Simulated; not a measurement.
# Li3ZrN2: from a guess to a relaxed structure, part 3 of 3

The task: take a trial cell of Li3ZrN2 to zero force and stress.

DFT PBE, scalar-relativistic, plane waves, PAW.

### 6 A further run, with the input changed

Contents of input.yaml:

```yaml
crystal:
  lattice:
    - [4.205718901, 0.0, 0.0]
    - [0.0, 4.205718901, 0.0]
    - [0.0, 0.0, 4.3224321197]
  atoms:
    - { symbol: Li, position: [0.0, 0.0, 0.0] }
    - { symbol: Li, position: [0.5, 0.0, 0.5348782865] }
    - { symbol: Li, position: [0.0, 0.5, 0.4651217135] }
    - { symbol: Zr, position: [0.5, 0.5, 0.0] }
    - { symbol: "N", position: [0.5, 0.0, 0.100772347] }
    - { symbol: "N", position: [0.0, 0.5, 0.899227653] }
basis:
  ecutwfc: 420
kpoints:
  mp_grid: { grid: [10, 10, 8] }
hamiltonian:
  xc: pbe
scf:
  occupations: { method: fixed }
  max_iter: 50
output:
  forces: true
  eigenvalues: true
  stress: true
```

Run with:

```bash
$ dft run input.yaml --threads 1 --pin off --max-ram 2560MiB --backend cpu --events-out ev --progress --plain --runs-dir out
```

Log:

```text
Error: inconsistent input (scf.occupations.method, magnetization): a σ = 0 step fill (method: fixed, or a smearing width below the step floor) cannot realise an odd electron count (31) without a locked total moment — the per-k integer fill puts the same N_el/2 bands in each spin channel; set magnetization.spin_polarized: true with magnetization.spin_locking.lock_magnetization: hard and an odd magnetization.initial_magnetization (the unpaired electron then fills one channel), or use a smearing method with a finite width, such as fermi_dirac
```

Run time: 0.28 s. Hardware: 1 thread of Intel Xeon at 2.50GHz (Skylake/Cascade Lake), shared host; peak memory 0.085 GiB.

### 7 Why it ended so

The run ended at the input check. It says: «inconsistent input (scf.occupations.method, magnetization): a σ = 0 step fill (method: fixed, or a smearing width below the step floor) cannot realise an odd electron count (31) without a locked total moment ...»

In the input, scf.occupations.method is fixed. Integer fillings are wrong where bands cross the Fermi level, and an odd count or a moment must be fixed by hand.

What to do: set scf.occupations.method to gaussian.

### 8 Relaxing again on a mesh for the new cell

Contents of input.yaml:

```yaml
crystal:
  lattice:
    - [4.205718901, 0.0, 0.0]
    - [0.0, 4.205718901, 0.0]
    - [0.0, 0.0, 4.3224321197]
  atoms:
    - { symbol: Li, position: [0.0, 0.0, 0.0] }
    - { symbol: Li, position: [0.5, 0.0, 0.5348782865] }
    - { symbol: Li, position: [0.0, 0.5, 0.4651217135] }
    - { symbol: Zr, position: [0.5, 0.5, 0.0] }
    - { symbol: "N", position: [0.5, 0.0, 0.100772347] }
    - { symbol: "N", position: [0.0, 0.5, 0.899227653] }
basis:
  ecutwfc: 420
kpoints:
  mp_grid: { grid: [10, 10, 10] }
hamiltonian:
  xc: pbe
scf:
  occupations: { method: gaussian, width: 0.1 }
output:
  forces: true
  stress: true
  eigenvalues: true
relax:
  adjacent_minimum: "off"
  f_tol: 0.01
  max_steps: 80
  cell: { stress_tol: 0.05 }
```

Run with:

```bash
$ dft run input.yaml --threads 1 --pin off --max-ram 2560MiB --backend cpu --events-out ev --progress --plain --runs-dir out
```

Log:

```text
Warning: RAYON_NUM_THREADS=1 ignored (pool sized by the plan → 1); use --threads N
Engine: dft, x86_64-unknown-linux-gnu
Pseudopotentials: kind: paw
Pseudopotential: Li, paw, valence charge 3, recommended cutoff 420 eV (normal), Li.paw
Pseudopotential: Zr, paw, valence charge 12, recommended cutoff 420 eV (normal), Zr.paw
Pseudopotential: N, paw, valence charge 5, recommended cutoff 420 eV (normal), N.paw
Functional definition: PBE
  parameter kappa = 0.804
  parameter beta = 0.06672455060314922
  exchange = pbe_x(kappa = kappa, mu = beta*pi^2/3)
  correlation = pbe_c(beta = beta)
Crystal: 6 atoms, lattice volume = 76.455 Å³
Basis set: ecut = 420 eV, 1475 PW (Γ), exchange–correlation on 60×60×60 points (8 copies of the dense FFT grid, shifted against one another)
Bands: 22, of which v1, the nominal top of the filled ones, is band 16 counted from 1 (15 counted from 0)
Symmetry: 8 space group operations
Space group: P-4m2 (ITA 115), of the structure as read, at distance tolerance 4.2e-5 Å
k-points: 126 of 1000 (time reversal used)
Non-local potential: Li, projectors of the file, l = 0: 3, l = 1: 2, l = 2: 1
Non-local potential: Zr, projectors of the file, l = 0: 3, l = 1: 2, l = 2: 2, l = 3: 2
Non-local potential: N, projectors of the file, l = 0: 2, l = 1: 2, l = 2: 1
PAW form: soft (Blöchl's): semilocal exchange-correlation on the pseudo side does not see the compensation charge
PAW one-centre angular grid: Li, 110 points (default); XC on 64 Gauss nodes
PAW one-centre angular grid: Zr, 590 points (default); XC on 64 Gauss nodes
PAW one-centre angular grid: N, 110 points (default); XC on 64 Gauss nodes
Initial density: superposition of atomic densities (neutral atoms: chi_scale 0, normalization atom), corrected by the library's trained network
Initial wavefunctions: pseudopotential atomic-orbital guess
Functional: x = pbe(κ = 0.804, μ = 0.2195149727645171), c = pbe(β = 0.06672455060314922)
SCF iter   1: F=—  HF=-5570.055695 eV  |F-HF|=—  |Δ(HF+E_count)|=         —  Δρ=7.27e-3  dr2=6.38e-2  ethr=1.77e-3  ⟨swp⟩=5.9  Hψ=12978  notcnv=0
preconditioner: auto → Kerker (q_TF=auto, 2.347 Å⁻¹)  [metal: Δε(μ)=0.049 eV  Ē_g=8.700 eV  σ=0.100 eV  W_gap=0.26  n_scr=18 (ndim 8)  ℏωp=17.5 eV  f_vac=0.000  D(μ)=0.89/eV (n_scr^D=0)]
SCF iter   2: F=—  HF=-5570.047109 eV  |F-HF|=—  |Δ(HF+E_count)|=   8.59e-3  Δρ=3.80e-3  dr2=2.13e-2  ethr=2.06e-4  ⟨swp⟩=1.0  Hψ=3780  notcnv=0
SCF iter   3: F=—  HF=-5570.042597 eV  |F-HF|=—  |Δ(HF+E_count)|=   4.51e-3  Δρ=9.47e-4  dr2=1.89e-3  ethr=6.87e-5  ⟨swp⟩=1.6  Hψ=2819  notcnv=0
SCF iter   4: F=—  HF=-5570.042014 eV  |F-HF|=—  |Δ(HF+E_count)|=   5.83e-4  Δρ=3.02e-4  dr2=1.38e-4  ethr=6.08e-6  ⟨swp⟩=2.2  Hψ=3360  notcnv=0
SCF iter   5: F=—  HF=-5570.041997 eV  |F-HF|=—  |Δ(HF+E_count)|=   1.69e-5  Δρ=1.06e-4  dr2=1.58e-5  ethr=4.45e-7  ⟨swp⟩=2.4  Hψ=3701  notcnv=0
SCF iter   6: F=—  HF=-5570.042187 eV  |F-HF|=—  |Δ(HF+E_count)|=   1.90e-4  Δρ=3.25e-5  dr2=1.22e-6  ethr=5.11e-8  ⟨swp⟩=2.0  Hψ=3661  notcnv=0
SCF iter   7: F=—  HF=-5570.042188 eV  |F-HF|=—  |Δ(HF+E_count)|=   6.45e-7  Δρ=8.92e-6  dr2=1.00e-7  ethr=3.93e-9  ⟨swp⟩=2.1  Hψ=3347  notcnv=0
SCF iter   8: F=-5570.042188 eV  HF=-5570.042188 eV  |F-HF|=1.98e-9  |Δ(HF+E_count)|=   4.26e-8  Δρ=2.64e-6  dr2=1.14e-8  ethr=3.23e-10  ⟨swp⟩=7.7  Hψ=9475  notcnv=0
SCF 1 converged in 8 iterations: F = -5570.042188 eV  dr2 = 1.14e-8
relax step   1: F+E_penalty+E_count = -5570.04218755 eV  Δ(F+E_penalty+E_count) = +0.000e0 eV  max|allowed force component| = 8.273e-3 eV/Å  Δτ_max = 0.0000 Å  P = -0.016 GPa  Ω = 76.455 Å³  (8 SCF iters, dr2 threshold 1.00e-7 eV, accepted)
Crystal: 6 atoms, lattice volume = 76.443 Å³
Initial density: handed on by an earlier stage of this run
Initial wavefunctions: those handed on with the density
iter 1 solved again at ethr=4.34e-8 eV; its pass at ethr=3.10e-3 eV (dr2=1.34e-5 eV) is discarded
SCF iter   1: F=—  HF=-5570.042048 eV  |F-HF|=—  |Δ(HF+E_count)|=         —  Δρ=1.35e-4  dr2=1.15e-5  ethr=4.34e-8  ⟨swp⟩=2.0  Hψ=14153  notcnv=0
preconditioner: auto → Kerker (q_TF=auto, 2.347 Å⁻¹)  [metal: Δε(μ)=0.062 eV  Ē_g=8.627 eV  σ=0.100 eV  W_gap=0.34  n_scr=18 (ndim 8)  ℏωp=17.5 eV  f_vac=0.000  D(μ)=0.79/eV (n_scr^D=0)]
SCF iter   2: F=—  HF=-5570.042238 eV  |F-HF|=—  |Δ(HF+E_count)|=   1.90e-4  Δρ=7.43e-5  dr2=3.97e-6  ethr=3.71e-8  ⟨swp⟩=2.0  Hψ=4413  notcnv=0
SCF iter   3: F=—  HF=-5570.042236 eV  |F-HF|=—  |Δ(HF+E_count)|=   2.14e-6  Δρ=1.24e-5  dr2=2.37e-7  ethr=1.28e-8  ⟨swp⟩=2.0  Hψ=3732  notcnv=0
SCF iter   4: F=—  HF=-5570.042236 eV  |F-HF|=—  |Δ(HF+E_count)|=   3.52e-8  Δρ=3.95e-6  dr2=2.49e-8  ethr=7.63e-10  ⟨swp⟩=2.0  Hψ=3564  notcnv=0
iter 5 did not close the SCF: its close was put off for the readings that it lacked (scf_convergence_deferred on its scf_iter line)
SCF iter   5: F=-5570.042236 eV  HF=-5570.042236 eV  |F-HF|=4.34e-10  |Δ(HF+E_count)|=   1.17e-9  Δρ=1.50e-6  dr2=2.83e-9  ethr=8.03e-11  ⟨swp⟩=2.2  Hψ=3704  notcnv=0
SCF iter   6: F=-5570.042236 eV  HF=-5570.042236 eV  |F-HF|=1.04e-10  |Δ(HF+E_count)|=  7.86e-10  Δρ=4.67e-7  dr2=3.12e-10  ethr=9.11e-12  ⟨swp⟩=2.0  Hψ=8263  notcnv=0
SCF 2 converged in 6 iterations: F = -5570.042236 eV  dr2 = 3.12e-10
relax step   2: F+E_penalty+E_count = -5570.04223617 eV  Δ(F+E_penalty+E_count) = -4.862e-5 eV  max|allowed force component| = 4.348e-3 eV/Å  Δτ_max = 0.0017 Å  P = +0.006 GPa  Ω = 76.443 Å³  energy of the carried Pulay correction = +1.769e-5 eV  (6 SCF iters, dr2 threshold 9.24e-9 eV, accepted)
Crystal: 6 atoms, lattice volume = 76.367 Å³
iter 1 solved again at ethr=2.36e-7 eV; its pass at ethr=3.10e-3 eV (dr2=7.32e-5 eV) is discarded
SCF iter   1: F=—  HF=-5570.042238 eV  |F-HF|=—  |Δ(HF+E_count)|=         —  Δρ=2.68e-4  dr2=5.99e-5  ethr=2.36e-7  ⟨swp⟩=2.0  Hψ=14520  notcnv=0
preconditioner: auto → Kerker (q_TF=auto, 2.348 Å⁻¹)  [metal: Δε(μ)=0.065 eV  Ē_g=8.629 eV  σ=0.100 eV  W_gap=0.35  n_scr=18 (ndim 8)  ℏωp=17.5 eV  f_vac=0.000  D(μ)=0.79/eV (n_scr^D=0)]
SCF iter   2: F=—  HF=-5570.042422 eV  |F-HF|=—  |Δ(HF+E_count)|=   1.84e-4  Δρ=1.63e-4  dr2=2.74e-5  ethr=1.93e-7  ⟨swp⟩=1.0  Hψ=2772  notcnv=0
SCF iter   3: F=—  HF=-5570.042417 eV  |F-HF|=—  |Δ(HF+E_count)|=   4.52e-6  Δρ=2.87e-5  dr2=1.00e-6  ethr=8.82e-8  ⟨swp⟩=2.0  Hψ=3429  notcnv=0
SCF iter   4: F=—  HF=-5570.042418 eV  |F-HF|=—  |Δ(HF+E_count)|=   5.11e-7  Δρ=1.00e-5  dr2=1.27e-7  ethr=3.23e-9  ⟨swp⟩=2.0  Hψ=3423  notcnv=0
SCF iter   5: F=—  HF=-5570.042418 eV  |F-HF|=—  |Δ(HF+E_count)|=   3.86e-8  Δρ=3.14e-6  dr2=1.45e-8  ethr=4.09e-10  ⟨swp⟩=2.2  Hψ=3641  notcnv=0
SCF iter   6: F=-5570.042418 eV  HF=-5570.042418 eV  |F-HF|=2.26e-10  |Δ(HF+E_count)|=   4.65e-9  Δρ=1.15e-6  dr2=2.00e-9  ethr=2.66e-11  ⟨swp⟩=4.0  Hψ=8183  notcnv=0
SCF 3 converged in 6 iterations: F = -5570.042418 eV  dr2 = 2.00e-9
relax step   3: F+E_penalty+E_count = -5570.04241762 eV  Δ(F+E_penalty+E_count) = -1.814e-4 eV  max|allowed force component| = 7.962e-3 eV/Å  Δτ_max = 0.0033 Å  P = +0.042 GPa  Ω = 76.367 Å³  energy of the carried Pulay correction = +1.270e-4 eV  (6 SCF iters, dr2 threshold 8.25e-9 eV, accepted)
[... 10 lines left out ...]
relax step   4: F+E_penalty+E_count = -5570.04264628 eV  Δ(F+E_penalty+E_count) = -2.287e-4 eV  max|allowed force component| = 8.051e-3 eV/Å  Δτ_max = 0.0041 Å  P = +0.061 GPa  Ω = 76.245 Å³  energy of the carried Pulay correction = +3.016e-4 eV  (6 SCF iters, dr2 threshold 2.03e-8 eV, accepted)
[... 11 lines left out ...]
relax step   5: F+E_penalty+E_count = -5570.04259920 eV  Δ(F+E_penalty+E_count) = +4.709e-5 eV  max|allowed force component| = 4.624e-3 eV/Å  Δτ_max = 0.0017 Å  P = -0.017 GPa  Ω = 76.285 Å³  energy of the carried Pulay correction = +2.423e-4 eV  (6 SCF iters, dr2 threshold 9.31e-9 eV, accepted)
Initial wavefunctions: pseudopotential atomic-orbital guess (no wavefunctions were taken with the density)
iter 1 solved again at ethr=2.50e-8 eV; its pass at ethr=3.10e-3 eV (dr2=7.75e-6 eV) is discarded
SCF iter   1: F=—  HF=-5570.042210 eV  |F-HF|=—  |Δ(HF+E_count)|=         —  Δρ=2.85e-5  dr2=7.16e-8  ethr=2.50e-8  ⟨swp⟩=3.0  Hψ=19832  notcnv=0
preconditioner: auto → Kerker (q_TF=auto, 2.348 Å⁻¹)  [metal: Δε(μ)=0.069 eV  Ē_g=8.627 eV  σ=0.100 eV  W_gap=0.38  n_scr=18 (ndim 8)  ℏωp=17.5 eV  f_vac=0.000  D(μ)=0.79/eV (n_scr^D=0)]
SCF iter   2: F=—  HF=-5570.042393 eV  |F-HF|=—  |Δ(HF+E_count)|=   1.84e-4  Δρ=1.42e-5  dr2=1.33e-8  ethr=2.31e-10  ⟨swp⟩=2.0  Hψ=4736  notcnv=0
SCF iter   3: F=—  HF=-5570.042394 eV  |F-HF|=—  |Δ(HF+E_count)|=   4.23e-7  Δρ=5.97e-6  dr2=2.60e-9  ethr=4.30e-11  ⟨swp⟩=2.0  Hψ=3830  notcnv=0
SCF iter   4: F=—  HF=-5570.042394 eV  |F-HF|=—  |Δ(HF+E_count)|=   8.08e-8  Δρ=9.40e-7  dr2=1.12e-10  ethr=8.39e-12  ⟨swp⟩=2.0  Hψ=3848  notcnv=0
iter 5 did not close the SCF: its close was put off for the readings that it lacked (scf_convergence_deferred on its scf_iter line)
SCF iter   5: F=-5570.042394 eV  HF=-5570.042394 eV  |F-HF|=1.09e-11  |Δ(HF+E_count)|=   1.71e-9  Δρ=1.39e-7  dr2=1.13e-11  ethr=1.00e-12  ⟨swp⟩=2.5  Hψ=4100  notcnv=0
SCF iter   6: F=-5570.042394 eV  HF=-5570.042394 eV  |F-HF|=1.82e-12  |Δ(HF+E_count)|=  1.09e-11  Δρ=4.33e-8  dr2=1.15e-12  ethr=1.00e-12  ⟨swp⟩=2.0  Hψ=8002  notcnv=0
SCF 6 converged in 6 iterations: F = -5570.042394 eV  dr2 = 1.15e-12
relax step   6: F+E_penalty+E_count = -5570.04239391 eV  Δ(F+E_penalty+E_count) = +2.053e-4 eV  max|allowed force component| = 4.460e-3 eV/Å  Δτ_max = 0.0000 Å  P = -0.022 GPa  Ω = 76.285 Å³  stress off target by 5.27e-2 GPa  SCF on the basis re-selected at this cell (its energy is not comparable with the rows above)  (6 SCF iters)
basis re-selected at this cell: Δ(F+E_penalty+E_count) = +2.053e-4 eV, ΔP = -0.005 GPa vs the last step (what re-selecting the basis moved, of the pressure what is left beyond the Pulay correction that the steps carried, after the strain that the cell walked since its last selection, with what the two solves' SCF thresholds leave and, on support functions, any second-order correction that the steps lacked; it is no measure of the basis error at this ecutwfc). This SCF's stress stands 5.27e-2 GPa from its target on what of the cell is left free (relax.cell.stress_tol is 5.00e-2 GPa) and its largest allowed force component is 4.46e-3 eV/Å (relax.f_tol is 1.00e-2 eV/Å): not within both, so this SCF does not close the relaxation
Crystal: 6 atoms, lattice volume = 76.238 Å³
iter 1 solved again at ethr=1.05e-8 eV; its pass at ethr=3.10e-3 eV (dr2=3.25e-6 eV) is discarded
SCF iter   1: F=—  HF=-5570.042284 eV  |F-HF|=—  |Δ(HF+E_count)|=         —  Δρ=8.56e-5  dr2=3.49e-6  ethr=1.05e-8  ⟨swp⟩=2.0  Hψ=14517  notcnv=0
preconditioner: auto → Kerker (q_TF=auto, 2.348 Å⁻¹)  [metal: Δε(μ)=0.069 eV  Ē_g=8.630 eV  σ=0.100 eV  W_gap=0.38  n_scr=18 (ndim 8)  ℏωp=17.5 eV  f_vac=0.000  D(μ)=0.79/eV (n_scr^D=0)]
SCF iter   2: F=—  HF=-5570.042464 eV  |F-HF|=—  |Δ(HF+E_count)|=   1.80e-4  Δρ=4.50e-5  dr2=1.14e-6  ethr=1.05e-8  ⟨swp⟩=2.0  Hψ=4603  notcnv=0
SCF iter   3: F=—  HF=-5570.042464 eV  |F-HF|=—  |Δ(HF+E_count)|=   7.98e-8  Δρ=8.57e-6  dr2=7.35e-8  ethr=3.67e-9  ⟨swp⟩=2.1  Hψ=3592  notcnv=0
SCF iter   4: F=—  HF=-5570.042464 eV  |F-HF|=—  |Δ(HF+E_count)|=   1.14e-8  Δρ=2.98e-6  dr2=1.61e-8  ethr=2.37e-10  ⟨swp⟩=2.0  Hψ=4318  notcnv=0
iter 5 did not close the SCF: its close was put off for the readings that it lacked (scf_convergence_deferred on its scf_iter line)
SCF iter   5: F=-5570.042464 eV  HF=-5570.042464 eV  |F-HF|=2.46e-10  |Δ(HF+E_count)|=  8.48e-10  Δρ=1.35e-6  dr2=2.92e-9  ethr=5.20e-11  ⟨swp⟩=2.0  Hψ=3471  notcnv=0
Step cancelled. What follows is not a result of the run: it is the report of the last solve that finished, which converged after 6 SCF iterations.
Free energy (F): -5570.042394 eV
Harris-Foulkes:  -5570.042394 eV  (|F-HF|=1.82e-12)
Internal energy: -5570.038445 eV  (E = F + TS)
E sigma→0 (E₀):  -5570.040420 eV
Entropy (-TS):   -0.003949 eV (-0.658 meV/atom)
Fermi energy:    6.811550 eV
--- Per-component energies (eV) ---
  E_band       = -400.009863
  E_kinetic    = 660.470113
  E_local      = -1769.499388  (includes V_loc(G=0)·N_el)
  E_nonlocal   = 70.000855
  E_hartree    = 590.516761
  E_xc         = -315.688908
  E_vxc        = -387.271215  (∫ρ·V_xc dr)
  E_paw        = -3270.176642  (= ΣΔE_a)
  E_vpaw       = -154.743962  (= ΣTr[D̂ρ^β])
  E_aug_tail   = 0.000213  (compensation charges beyond the density's cutoff)
  E_ewald      = -1535.661450
  E_smearing   = -0.003949  (= −TS)
  E_closure    = 0.000000  (closes the sum)
  Σ components = -5570.042394   (vs F -5570.042394, Δ=0.00e0)
--- Forces (eV/Å), atoms counted from 1 ---
  atom   1  Li    -0.00000000    -0.00000000     0.00000000
  atom   2  Li    -0.00000000     0.00000000    -0.00375189
  atom   3  Li    -0.00000000     0.00000000     0.00375189
  atom   4  Zr     0.00000000     0.00000000     0.00000000
  atom   5  N     -0.00000000    -0.00000000     0.00445981
  atom   6  N     -0.00000000    -0.00000000    -0.00445981
  max |Σ_I F_I| component: 3.80e-16 eV/Å
--- Stress (GPa, compression-positive) ---
       -0.006581      -0.000000       0.000000
       -0.000000      -0.006581       0.000000
       -0.000000      -0.000000      -0.052726
  P = ⅓ Tr σ = -0.0220 GPa (-0.220 kbar)
--- Band table (eV; the first three rows and the last of 126) ---
  k-point 0: bands = ["-41.5004", "-38.8940", "-38.8785", "-37.8710", "-19.6783", "-19.6166", "-19.6166", "-6.6388", "-6.0504", "3.7494", "4.0189", "4.3000", "4.3000", "5.4986", "5.4986", "6.0194", "8.8187", "10.0019", "10.0019", "10.3932", "12.3098", "12.3098"]
  k-point 1: bands = ["-41.5002", "-38.8941", "-38.8785", "-37.8710", "-19.6806", "-19.6163", "-19.6163", "-6.6394", "-6.0574", "3.5478", "4.2371", "4.3205", "4.3205", "5.4636", "5.4636", "6.1745", "8.8287", "9.8950", "9.8950", "10.4567", "12.4880", "12.4880"]
  k-point 2: bands = ["-41.4999", "-38.8943", "-38.8784", "-37.8710", "-19.6866", "-19.6157", "-19.6157", "-6.6409", "-6.0756", "3.3057", "4.3795", "4.3795", "4.5180", "5.3673", "5.3673", "6.6342", "8.8552", "9.6761", "9.6761", "10.6178", "12.8738", "12.8738"]
  k-point 125: bands = ["-41.4945", "-38.8863", "-38.8863", "-37.8710", "-19.7245", "-19.7245", "-19.6927", "-5.4550", "-5.4550", "2.7388", "3.1499", "3.2280", "3.8570", "3.8570", "5.5324", "7.3084", "8.8967", "9.5668", "10.1018", "10.1018", "12.6520", "14.5104"]
End of that report.
Error: SIGTERM received: cancelled by the caller after 5 completed SCF iterations
```

Wall time 4.4 min (1 thread of Intel Xeon at 2.50GHz (Skylake/Cascade Lake), shared host).

Time ran out before the run ended; nothing from it is used below.

### 9 Summary of results

What follows sums up all 3 parts. Changes of volume or cell count from the first structure of part 1.

```
                                                              quantity                                                                      value
                                symmetry at the end (tolerance 0.05 Å)                                                space group P-4m2 (No. 115)
                                                     conventional cell  a = 4.206 Å, b = 4.206 Å, c = 4.322 Å, α = 90.00°, β = 90.00°, γ = 90.00°
                                                                volume                                                              12.74 Å³/atom
energy over the elements (uncorrected; H, N, O, F and Cl as molecules)                                                              -0.69 eV/atom
                                                       gap on the mesh                                                               none (metal)
```

The space group P-4m2 (No. 115) is kept, and the volume per atom grows by 24.6 % from the first guess. A negative formation energy is needed for stability but isn't enough; other structures and compounds were not set against it here. No finished test with a distortion of lower symmetry is shown, so the end may be a saddle point. A spin-polarised run here lost its starting moments, which speaks against magnetism, though one start doesn't rule it out. Other magnetic orders were not searched.
